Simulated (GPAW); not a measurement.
NbRu3C:

```xyz
5
Lattice="4.0651 0.0000 0.0000 0.0000 4.0651 0.0000 0.0000 0.0000 4.0651" Properties=species:S:1:pos:R:3 pbc="T T T"
Ru    2.0326    2.0326    0.0000
Ru    2.0326    0.0000    2.0326
Ru    0.0000    2.0326    2.0326
Nb    0.0000    0.0000    0.0000
C     2.0326    2.0326    2.0326
```

The cell comes from a database or a generator and needn't be the stable form of this composition.

- Program: GPAW 26.7.0
- Task: relaxation of cell and atoms
- Functional: PBEsol
- Dispersion: D4
- Potentials or basis: PAW data sets generated in the run's folder for this functional
- Cutoff: 800 eV
- Basis: pw
- k mesh: 5 × 5 × 5
- Occupations: fermi-dirac, width 0.05 eV
- Spin: no spin polarisation

At the start: pressure -14.6 GPa; volume 13.44 Å³/atom.

Question: How do energy, volume and symmetry change on relaxing?

Answer: Over 4 steps the energy falls by 32.3 meV/atom and the volume is 12.76 Å³/atom (-5.1 %); space group Pm-3m (No. 221, to 0.05 Å).

The path:
```tsv
step	energy change (eV)	largest force (eV/Å)	pressure (GPa)	volume (Å³)
1	0.0000	0.0000	-14.56	67.18
2	-0.0576	0.0000	-11.92	66.48
3	-0.1607	0.0000	0.93	63.58
4	-0.1613	0.0000	-0.05	63.78
```

Final structure:
```
CELL_PARAMETERS angstrom
3.99535 0.00000 0.00000
0.00000 3.99535 0.00000
0.00000 0.00000 3.99535
ATOMIC_POSITIONS crystal
Ru 0.50000 0.50000 0.00000
Ru 0.50000 0.00000 0.50000
Ru 0.00000 0.50000 0.50000
Nb 0.00000 0.00000 0.00000
C 0.50000 0.50000 0.50000
```

Caveat: the real-space grid changes only in steps as the cell moves; pairwise dispersion overbinds metals, which lowers pressure and volume.

The PBEsol+D4 cell relaxation behind this (5 atoms in its input) took 71 s of wall time on one thread of AMD EPYC 9R45 (Zen 5). The host was shared with other jobs.
